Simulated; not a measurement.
# SrNiO2: one candidate structure, part 3 of 3

Where does SrNiO2 go from the start given, structure reported for this formula (Cmcm, No. 63)?

DFT PBE, scalar-relativistic, plane waves, PAW. Earlier steps stand in the parts before.

## Step 4: The relaxation

The input, input.yaml:

```yaml
crystal:
  lattice:
    - [1.8546576011, -8.1375737159, 0.0]
    - [1.8546576011, 8.1375737159, 0.0]
    - [0.0, 0.0, 3.7725059241]
  atoms:
    - { symbol: Sr, position: [0.6669578898, 0.3330421102, 0.25] }
    - { symbol: Sr, position: [0.3330421102, 0.6669578898, 0.75] }
    - { symbol: Ni, position: [0.9366524853, 0.0633475147, 0.25], spin: 0.45 }
    - { symbol: Ni, position: [0.0633475147, 0.9366524853, 0.75], spin: 0.45 }
    - { symbol: O, position: [0.0526537376, 0.9473462624, 0.25] }
    - { symbol: O, position: [0.9473462624, 0.0526537376, 0.75] }
    - { symbol: O, position: [0.820382624, 0.179617376, 0.25] }
    - { symbol: O, position: [0.179617376, 0.820382624, 0.75] }
basis:
  ecutwfc: 420
kpoints:
  mp_grid: { grid: [10, 10, 10] }
hamiltonian:
  xc: pbe
scf:
  occupations: { method: gaussian, width: 0.1 }
output:
  forces: true
  stress: true
  eigenvalues: true
  populations: true
magnetization:
  spin_polarized: true
relax:
  adjacent_minimum: "off"
  f_tol: 0.01
  max_steps: 80
  cell: { stress_tol: 0.05 }
```

The run is started by

```
$ dft run input.yaml --threads 1 --pin off --max-ram 2560MiB --backend cpu --events-out ev --progress --plain --runs-dir out
```

The log of the run:

```text
Warning: RAYON_NUM_THREADS=1 ignored (pool sized by the plan → 1); use --threads N
basis.fft_grid_basis auto: the FFT boxes are laid along the combinations [[1, 1, 0], [0, 1, 0], [0, 0, 1]] of the cell's own vectors, 3.709, 8.346 and 3.773 Å long. The dense box has 25×60×27 points. Along the cell's own vectors, as sized, it would have 60×60×27, 2.40 times as many. Of the 8 symmetry operations that the crystal satisfies within crystal.symmetry.tolerance (time reversal apart; of a slab, those that keep its plane) the dense box along the cell's own vectors carries 8, and the one as laid loses 4 of those. basis.fft_grid_basis: typed keeps the cell's own vectors: state it where this run's energies or levels are differenced outside the engine with another run's, or held beside a run that keeps those vectors.
Engine: dft, aarch64-unknown-linux-gnu
Pseudopotentials: kind: paw
Pseudopotential: Sr, paw, valence charge 10, recommended cutoff 420 eV (normal), Sr.paw
Pseudopotential: Ni, paw, valence charge 18, recommended cutoff 420 eV (normal), Ni.paw
Pseudopotential: O, paw, valence charge 6, recommended cutoff 420 eV (normal), O.paw
Functional definition: PBE
  parameter kappa = 0.804
  parameter beta = 0.06672455060314922
  exchange = pbe_x(kappa = kappa, mu = beta*pi^2/3)
  correlation = pbe_c(beta = beta)
Crystal: 8 atoms, lattice volume = 113.872 Å³
Basis set: ecut = 420 eV, 2237 PW (Γ), FFT grids on a1+a2, a2, a3, exchange–correlation on 50×120×54 points (8 copies of the dense FFT grid, shifted against one another)
Bands: 49, of which v1, the nominal top of the filled ones, is band 40 counted from 1 (39 counted from 0)
Symmetry: 8 space group operations
Space group: Cmcm (ITA 63), of the structure as read, at distance tolerance 4.8e-5 Å
Magnetic group: BNS 63.457 (UNI 555), of the structure as read, at distance tolerance 4.8e-5 Å
k-points: 186 of 1000
Non-local potential: Sr, projectors of the file, l = 0: 3, l = 1: 2, l = 2: 2
Non-local potential: Ni, projectors of the file, l = 0: 3, l = 1: 2, l = 2: 3, l = 3: 1
Non-local potential: O, projectors of the file, l = 0: 2, l = 1: 2, l = 2: 1
PAW form: soft (Blöchl's): semilocal exchange-correlation on the pseudo side does not see the compensation charge
PAW one-centre angular grid: Sr, 110 points (default); XC on 64 Gauss nodes
PAW one-centre angular grid: Ni, 590 points (default); XC on 64 Gauss nodes
PAW one-centre angular grid: O, 110 points (default); XC on 64 Gauss nodes
Initial density: superposition of atomic densities (chi_scale 0.1, normalization cell, long waves kept (reshape's long-wave potential 0.43 eV rms))
Starting moments: Σ|m| = 0.9 μB on 2 of 8 sites
Initial wavefunctions: pseudopotential atomic-orbital guess
Functional: x = pbe(κ = 0.804, μ = 0.2195149727645171), c = pbe(β = 0.06672455060314922)
SCF iter   1: F=—  HF=-21042.122381 eV  |F-HF|=—  |Δ(HF+E_count)|=         —  Δρ=6.24e-2 (↑5.74e-2 ↓6.24e-2)  dr2=1.88e1  dr2_m=6.45e-2  M=0.955 μB ∫|m|=1.044 μB  β_m=0.30  ethr=3.10e-3  ⟨swp⟩=8.8  Hψ=87520  notcnv=0  defer=70
Mixer restart at iter 1: flushing history
preconditioner: auto → Kerker (q_TF=auto, 2.572 Å⁻¹)  [metal: Δε(μ)=0.001 eV  Ē_g=11.205 eV  σ=0.100 eV  W_gap=0.00  n_scr=36 (ndim 8)  ℏωp=27.0 eV  f_vac=0.000  D(μ)=3.39/eV (n_scr^D=24)]
spin=Collinear: Kerker preconditioning applied to the charge; magnetization (m = ρ↑ − ρ↓) channel mixes plain (no charge-response kernel on spin).
SCF iter   2: F=—  HF=-21042.203673 eV  |F-HF|=—  |Δ(HF+E_count)|=   8.13e-2  Δρ=3.57e-2 (↑3.05e-2 ↓3.57e-2)  dr2=7.27e0  dr2_m=5.66e-2  M=1.040 μB ∫|m|=1.108 μB  β_m=0.42  ethr=3.10e-3  ⟨swp⟩=3.0  Hψ=32555  notcnv=0  defer=1211
SCF iter   3: F=—  HF=-21042.296589 eV  |F-HF|=—  |Δ(HF+E_count)|=   9.29e-2  Δρ=2.07e-2 (↑2.07e-2 ↓2.04e-2)  dr2=3.39e0  dr2_m=1.55e-2  M=1.081 μB ∫|m|=1.145 μB  β_m=0.48  ethr=3.10e-3  ⟨swp⟩=2.9  Hψ=24328  notcnv=0  defer=1223
SCF iter   4: F=—  HF=-21042.354391 eV  |F-HF|=—  |Δ(HF+E_count)|=   5.78e-2  Δρ=8.45e-3 (↑8.43e-3 ↓8.45e-3)  dr2=1.14e0  dr2_m=1.22e-3  M=1.106 μB ∫|m|=1.189 μB  β_m=0.50  ethr=3.10e-3  ⟨swp⟩=3.3  Hψ=30704  notcnv=0  defer=1236
SCF iter   5: F=—  HF=-21042.172715 eV  |F-HF|=—  |Δ(HF+E_count)|=   1.82e-1  Δρ=6.48e-3 (↑5.99e-3 ↓6.48e-3)  dr2=4.99e-1  dr2_m=2.20e-3  M=1.100 μB ∫|m|=1.187 μB  β_m=0.75  ethr=1.42e-3  ⟨swp⟩=2.7  Hψ=23458  notcnv=0  defer=1254
SCF iter   6: F=—  HF=-21042.097159 eV  |F-HF|=—  |Δ(HF+E_count)|=   7.56e-2  Δρ=5.84e-3 (↑5.84e-3 ↓4.76e-3)  dr2=2.26e-1  dr2_m=8.01e-4  M=1.069 μB ∫|m|=1.156 μB  β_m=0.71  ethr=6.24e-4  ⟨swp⟩=3.0  Hψ=27346  notcnv=0  defer=1255
SCF iter   7: F=—  HF=-21042.070113 eV  |F-HF|=—  |Δ(HF+E_count)|=         —  Δρ=3.64e-3 (↑3.64e-3 ↓2.13e-3)  dr2=5.10e-2  dr2_m=2.92e-3  M=1.020 μB ∫|m|=1.104 μB  β_m=0.71  ethr=2.82e-4  ⟨swp⟩=2.1  Hψ=24950  notcnv=0  defer=1273
Mixer restart at iter 7: flushing history
SCF iter   8: F=—  HF=-21042.073411 eV  |F-HF|=—  |Δ(HF+E_count)|=   3.30e-3  Δρ=3.27e-3 (↑1.85e-3 ↓3.27e-3)  dr2=3.45e-2  dr2_m=1.17e-3  M=1.005 μB ∫|m|=1.083 μB  β_m=0.70  ethr=6.37e-5  ⟨swp⟩=2.1  Hψ=26486  notcnv=0  defer=1267
SCF iter   9: F=—  HF=-21042.073520 eV  |F-HF|=—  |Δ(HF+E_count)|=   1.09e-4  Δρ=2.38e-3 (↑2.38e-3 ↓1.58e-3)  dr2=2.99e-2  dr2_m=3.19e-4  M=1.002 μB ∫|m|=1.080 μB  β_m=0.64  ethr=4.31e-5  ⟨swp⟩=2.0  Hψ=31304  notcnv=0  defer=1266
SCF iter  10: F=—  HF=-21042.071769 eV  |F-HF|=—  |Δ(HF+E_count)|=   1.75e-3  Δρ=1.41e-3 (↑8.35e-4 ↓1.41e-3)  dr2=1.05e-2  dr2_m=1.65e-4  M=0.981 μB ∫|m|=1.054 μB  β_m=0.60  ethr=3.73e-5  ⟨swp⟩=2.0  Hψ=22735  notcnv=0  defer=1269
SCF iter  11: F=—  HF=-21042.070812 eV  |F-HF|=—  |Δ(HF+E_count)|=   9.57e-4  Δρ=4.70e-4 (↑4.70e-4 ↓4.35e-4)  dr2=3.97e-3  dr2_m=2.34e-5  M=0.972 μB ∫|m|=1.043 μB  β_m=0.77  ethr=1.31e-5  ⟨swp⟩=2.1  Hψ=24841  notcnv=0  defer=1267
SCF iter  12: F=—  HF=-21042.070152 eV  |F-HF|=—  |Δ(HF+E_count)|=   6.60e-4  Δρ=5.83e-4 (↑3.34e-4 ↓5.83e-4)  dr2=9.71e-4  dr2_m=3.75e-5  M=0.970 μB ∫|m|=1.040 μB  β_m=0.84  ethr=4.96e-6  ⟨swp⟩=2.2  Hψ=25018  notcnv=0  defer=1267
SCF iter  13: F=—  HF=-21042.070115 eV  |F-HF|=—  |Δ(HF+E_count)|=   3.76e-5  Δρ=4.00e-4 (↑2.81e-4 ↓4.00e-4)  dr2=5.13e-4  dr2_m=4.35e-6  M=0.969 μB ∫|m|=1.040 μB  β_m=0.78  ethr=1.21e-6  ⟨swp⟩=2.1  Hψ=25066  notcnv=0  defer=1267
SCF iter  14: F=—  HF=-21042.070019 eV  |F-HF|=—  |Δ(HF+E_count)|=   9.55e-5  Δρ=9.26e-5 (↑8.20e-5 ↓9.26e-5)  dr2=1.92e-5  dr2_m=9.56e-8  M=0.967 μB ∫|m|=1.038 μB  β_m=0.89  ethr=6.42e-7  ⟨swp⟩=2.0  Hψ=23450  notcnv=0  defer=1267
SCF iter  15: F=—  HF=-21042.069845 eV  |F-HF|=—  |Δ(HF+E_count)|=   1.75e-4  Δρ=3.08e-5 (↑1.92e-5 ↓3.08e-5)  dr2=2.10e-6  dr2_m=1.23e-7  M=0.967 μB ∫|m|=1.038 μB  β_m=0.94  ethr=2.40e-8  ⟨swp⟩=2.0  Hψ=25684  notcnv=0  defer=1267
SCF iter  16: F=—  HF=-21042.069847 eV  |F-HF|=—  |Δ(HF+E_count)|=   1.82e-6  Δρ=9.25e-6 (↑9.25e-6 ↓6.87e-6)  dr2=3.09e-7  dr2_m=8.95e-9  M=0.967 μB ∫|m|=1.038 μB  β_m=0.97  ethr=2.63e-9  ⟨swp⟩=2.0  Hψ=27979  notcnv=0  defer=1267
SCF iter  17: F=—  HF=-21042.069847 eV  |F-HF|=—  |Δ(HF+E_count)|=   2.89e-7  Δρ=3.00e-6 (↑3.00e-6 ↓2.32e-6)  dr2=2.88e-8  dr2_m=4.73e-10  M=0.967 μB ∫|m|=1.038 μB  β_m=0.99  ethr=3.86e-10  ⟨swp⟩=2.0  Hψ=28201  notcnv=0  defer=1267
SCF iter  18: F=-21042.069847 eV  HF=-21042.069847 eV  |F-HF|=3.33e-8  |Δ(HF+E_count)|=   1.67e-8  Δρ=3.32e-6 (↑3.11e-6 ↓3.32e-6)  dr2=3.69e-8  dr2_m=3.25e-11  M=0.966 μB ∫|m|=1.038 μB  ethr=3.60e-11  ⟨swp⟩=12.3  Hψ=93850  notcnv=0
SCF 1 converged in 18 iterations: F = -21042.069847 eV  dr2 = 3.69e-8
relax step   1: F+E_penalty+E_count = -21042.06984688 eV  Δ(F+E_penalty+E_count) = +0.000e0 eV  max|allowed force component| = 1.253e-1 eV/Å  Δτ_max = 0.0000 Å  P = +0.165 GPa  Ω = 113.872 Å³  (18 SCF iters, dr2 threshold 1.00e-7 eV, accepted)
[... 17 lines left out ...]
relax step   2: F+E_penalty+E_count = -21042.07059092 eV  Δ(F+E_penalty+E_count) = -7.440e-4 eV  max|allowed force component| = 1.025e-1 eV/Å  Δτ_max = 0.0067 Å  P = -0.149 GPa  Ω = 114.293 Å³  energy of the carried Pulay correction = -1.218e-3 eV  (9 SCF iters, dr2 threshold 8.00e-7 eV, accepted)
[... 14 lines left out ...]
relax step   3: F+E_penalty+E_count = -21042.07188009 eV  Δ(F+E_penalty+E_count) = -1.289e-3 eV  max|allowed force component| = 4.326e-2 eV/Å  Δτ_max = 0.0062 Å  P = -0.232 GPa  Ω = 114.338 Å³  energy of the carried Pulay correction = -1.347e-3 eV  (9 SCF iters, dr2 threshold 6.57e-7 eV, accepted)
[... 17 lines left out ...]
relax step   4: F+E_penalty+E_count = -21042.07295260 eV  Δ(F+E_penalty+E_count) = -1.073e-3 eV  max|allowed force component| = 3.301e-2 eV/Å  Δτ_max = 0.0039 Å  P = -0.053 GPa  Ω = 114.081 Å³  energy of the carried Pulay correction = -6.032e-4 eV  (10 SCF iters, dr2 threshold 2.07e-7 eV, accepted)
[... 15 lines left out ...]
relax step   5: F+E_penalty+E_count = -21042.07295392 eV  Δ(F+E_penalty+E_count) = -1.327e-6 eV  max|allowed force component| = 5.646e-3 eV/Å  Δτ_max = 0.0017 Å  P = -0.019 GPa  Ω = 114.116 Å³  energy of the carried Pulay correction = -7.042e-4 eV  (9 SCF iters, dr2 threshold 6.81e-8 eV, accepted)
[... 15 lines left out ...]
relax step   6: F+E_penalty+E_count = -21042.07377490 eV  Δ(F+E_penalty+E_count) = -8.210e-4 eV  max|allowed force component| = 5.624e-3 eV/Å  Δτ_max = 0.0000 Å  P = -0.008 GPa  Ω = 114.116 Å³  stress off target by 4.56e-2 GPa  SCF on the basis re-selected at this cell (its energy is not comparable with the rows above)  (9 SCF iters)
basis re-selected at this cell: Δ(F+E_penalty+E_count) = -8.210e-4 eV, ΔP = +0.011 GPa vs the last step (what re-selecting the basis moved, of the pressure what is left beyond the Pulay correction that the steps carried, after the strain that the cell walked since its last selection, with what the two solves' SCF thresholds leave and, on support functions, any second-order correction that the steps lacked; it is no measure of the basis error at this ecutwfc). This SCF's stress stands 4.56e-2 GPa from its target on what of the cell is left free (relax.cell.stress_tol is 5.00e-2 GPa) and its largest allowed force component is 5.62e-3 eV/Å (relax.f_tol is 1.00e-2 eV/Å): within both
an SCF from antiferromagnetic starting moments (0.00, 0.00, -0.45, 0.45, 0.00, 0.00, 0.00, 0.00 Bohr magnetons, atom by atom) was not made, so that it is not known whether that order lies lower: the deck asks for what bars it, or types moments that do (magnetization.spin_polarized, in the input reference, names some of the keys), or the run goes by scf.lower_state_search: light, the default, which as a rule tries one only behind a close that has lost an order of both signs, or on which an open d or half-filled 4f shell of a PAW file has lost a moment that was set nearer to Hund's than to what is left; or, under a Hubbard U, one that names an f shell that the input leaves bare beside given moments, or a larger moment for a shell of low spin that is given one. standard, with a start from the atoms, tries one behind each close (in a relaxation, ahead of its steps or at their end). To set out from that order, type those moments (crystal.atoms[].spin; where shells were raised to Hund's moment, beside crystal.symmetry.detect: false) under scf.lower_state_search: light. The bands of the close that named these starting moments, or of the one ahead of a search that led to it (under cold or Methfessel-Paxton smearing those of the Gaussian ahead of it) read a cost of +18.73 meV for the turn to them, carried on from a small turn (+18.73 by the pairs of d shells alone)
SCF converged after 9 iterations
Magnetization: 0.8637 μB (40.4319 up, 39.5681 down)
Absolute magnetization: 0.9347 μB (∫|ρ↑−ρ↓|, with the PAW one-centre terms)
Spin contamination: 0.0079 ħ² per cell (⟨S²⟩ above its minimum at these occupations)
Per-site moments (μB) at R_I (Å): [(-0.0004073075623362457, 1.0283447465813167), (-0.0004073075623362765, 1.0283447465813167), (0.3610877990921542, 0.7786639093487558), (0.36108779909215477, 0.7786639093487558), (0.051277643684307914, 0.7786639093487558), (0.05127764368430809, 0.7786639093487558), (0.005775441252242974, 0.7791374443471967), (0.0057754412522429575, 0.7791374443471967)]
Free energy (F): -21042.073775 eV
Harris-Foulkes:  -21042.073775 eV  (|F-HF|=0.00e0)
Internal energy: -21042.059681 eV  (E = F + TS)
E sigma→0 (E₀):  -21042.066728 eV
Entropy (-TS):   -0.014094 eV (-1.762 meV/atom)
Fermi energy:    9.873604 eV
--- Per-component energies (eV) ---
  E_band       = -982.316806
  E_kinetic    = 1753.264035
  E_local      = -13620.583301  (includes V_loc(G=0)·N_el)
  E_nonlocal   = 1872.002379
  E_hartree    = 5603.217260
  E_xc         = -811.938261
  E_vxc        = -920.097533  (∫ρ·V_xc dr)
  E_paw        = -9280.560705  (= ΣΔE_a)
  E_vpaw       = -1273.347419  (= ΣTr[D̂ρ^β])
  E_aug_tail   = 0.010277  (compensation charges beyond the density's cutoff)
  E_ewald      = -6557.471364
  E_smearing   = -0.014094  (= −TS)
  E_closure    = 0.000000  (closes the sum)
  Σ components = -21042.073775   (vs F -21042.073775, Δ=0.00e0)
--- Forces (eV/Å), atoms counted from 1 ---
  atom   1  Sr     0.00000000     0.00562417     0.00000000
  atom   2  Sr     0.00000000    -0.00562417     0.00000000
  atom   3  Ni     0.00000000     0.00017597     0.00000000
  atom   4  Ni     0.00000000    -0.00017597     0.00000000
  atom   5  O      0.00000000    -0.00278372     0.00000000
  atom   6  O      0.00000000     0.00278372     0.00000000
  atom   7  O      0.00000000    -0.00351665     0.00000000
  atom   8  O     -0.00000000     0.00351665     0.00000000
  max |Σ_I F_I| component: 1.30e-18 eV/Å
--- Stress (GPa, compression-positive) ---
        0.027611       0.000000      -0.000000
        0.000000      -0.005297       0.000000
       -0.000000       0.000000      -0.045560
  P = ⅓ Tr σ = -0.0077 GPa (-0.077 kbar)
--- Band table (eV; the first three rows and the last of 372) ---
  k-point 0 ↑: bands = ["-93.6862", "-93.6840", "-54.4965", "-54.4840", "-54.3954", "-54.3789", "-53.3607", "-53.3582", "-24.2003", "-24.1420", "-9.7525", "-8.8700", "-7.9520", "-7.6547", "-6.2116", "-6.1603", "-6.0769", "-6.0302", "-5.9597", "-5.8116", "3.7851", "3.9008", "4.6496", "5.5773", "5.7051", "5.9524", "6.4772", "6.7512", "7.0667", "7.1338", "7.1516", "7.2126", "7.7218", "7.9777", "8.2157", "8.2451", "8.6893", "8.8897", "9.1685", "9.1739", "9.3065", "9.4498", "12.2553", "12.3602", "14.1783", "14.3257", "15.1402", "15.6792", "15.9284"]
[... 3 lines left out ...]
--- Relaxed structure (5 steps of the walk, 5 accepted, 1 SCFs on fresh bases) ---
  F+E_penalty+E_count = -21042.07377490 eV   max|allowed force component| = 5.624e-3 eV/Å   (the final SCF, on the basis selected at the relaxed cell)
  cell:  # Å, volume = 114.1155 Å³
    - [1.861539129288291, -8.144493717226958, 2.6932413750635666e-33]
    - [1.861539129288291, 8.144493717226958, 5.1183087904609536e-33]
    - [7.94462526623982e-33, 5.6211971223394955e-34, 3.7633830546994758]
  atoms:
    - { symbol: Sr, position: [0.6668145937746832, 0.33318540622531684, 0.25] }
    - { symbol: Sr, position: [0.33318540622531684, 0.6668145937746832, 0.7500000000000001] }
    - { symbol: Ni, position: [0.9358168890949783, 0.06418311090502177, 0.25] }
    - { symbol: Ni, position: [0.06418311090502177, 0.9358168890949783, 0.7500000000000001] }
    - { symbol: O, position: [0.05170316446142453, 0.9482968355385755, 0.25] }
    - { symbol: O, position: [0.9482968355385755, 0.05170316446142453, 0.7500000000000001] }
    - { symbol: O, position: [0.8198601388977786, 0.1801398611022213, 0.25] }
    - { symbol: O, position: [0.1801398611022213, 0.8198601388977786, 0.7500000000000001] }
--- Löwdin populations: 8 sites ---
  site symbol       q [e]    m [muB]
     0     Sr      8.3327    -0.0017
     1     Sr      8.3327    -0.0017
     2     Ni     17.2040     0.3560
     3     Ni     17.2040     0.3560
     4      O      6.8953     0.0706
     5      O      6.8953     0.0706
     6      O      7.1705     0.0117
     7      O      7.1705     0.0117
  spilling = 0.009935 (of n_electrons = 80.000000)
```

Run time: 22 min. Hardware: 1 thread of Arm Neoverse V1, shared host; peak memory 1.4 GiB.

Relaxation path:

```csv
step,E - E(step 1) (eV/cell),largest force component (eV/Å),pressure (GPa),volume (Å³)
1,0.0000,0.1253,0.16,113.87
2,-0.0007,0.1025,-0.15,114.29
3,-0.0020,0.0433,-0.23,114.34
4,-0.0031,0.0330,-0.05,114.08
5,-0.0031,0.0056,-0.02,114.12
6,-0.0039,0.0056,-0.01,114.12
```

Step 1 is the start. Step 6 repeats the geometry before it on a plane-wave basis chosen anew for that cell, so its energy need not be comparable with the rows above.

Lengths and angles in the start's conventional setting:

|  | before | after | change |
| --- | --- | --- | --- |
| a (Å) | 3.709 | 3.723 | +0.4 % |
| b (Å) | 16.275 | 16.289 | +0.1 % |
| c (Å) | 3.773 | 3.763 | -0.2 % |
| volume (Å³/atom) | 14.23 | 14.26 | +0.2 % |
| shortest distance (Å) | 1.888 | 1.888 | 0.0 % |
| space group (0.01 Å) | Cmcm | Cmcm | same |

Forces and stress were held to the start's 8 operations: a distortion of lower symmetry was not tested.

Site by site:

```
atom  moment in the atom's sphere (μB)  Löwdin electrons
 Sr1                              0.00              8.33
 Sr2                              0.00              8.33
 Ni3                              0.36             17.20
 Ni4                              0.36             17.20
  O5                              0.05              6.90
  O6                              0.05              6.90
  O7                              0.01              7.17
  O8                              0.01              7.17
```

The Löwdin counts miss 0.80 of the 80 electrons, which the atomic orbitals do not span, so they are no charges.

## Step 5: Results

The summary covers parts 1 to 3. Changes of volume or cell count from the first structure of part 1.

Formation energies count from the elements, computed with the same settings in runs not shown here.

```
                          quantity                                                                       value
               cell (conventional)  a = 3.723 Å, b = 16.289 Å, c = 3.763 Å, α = 90.00°, β = 90.00°, γ = 90.00°
                       space group                                                               Cmcm (No. 63)
                            volume                                                               14.26 Å³/atom
                   gap on the mesh                                                                none (metal)
formation energy from the elements                                                              -1.789 eV/atom
                    largest moment                                                                     0.36 μB
```

In words: The space group stayed Cmcm, and from the first guess the volume went from 14.34 to 14.26 Å³/atom. With -1.79 eV/atom it lies under the elements, which doesn't yet make it stable against other compounds of them.

No U or exact exchange acts on the open 3d shell; in such an oxide or halide a metallic result can be the functional's failure.
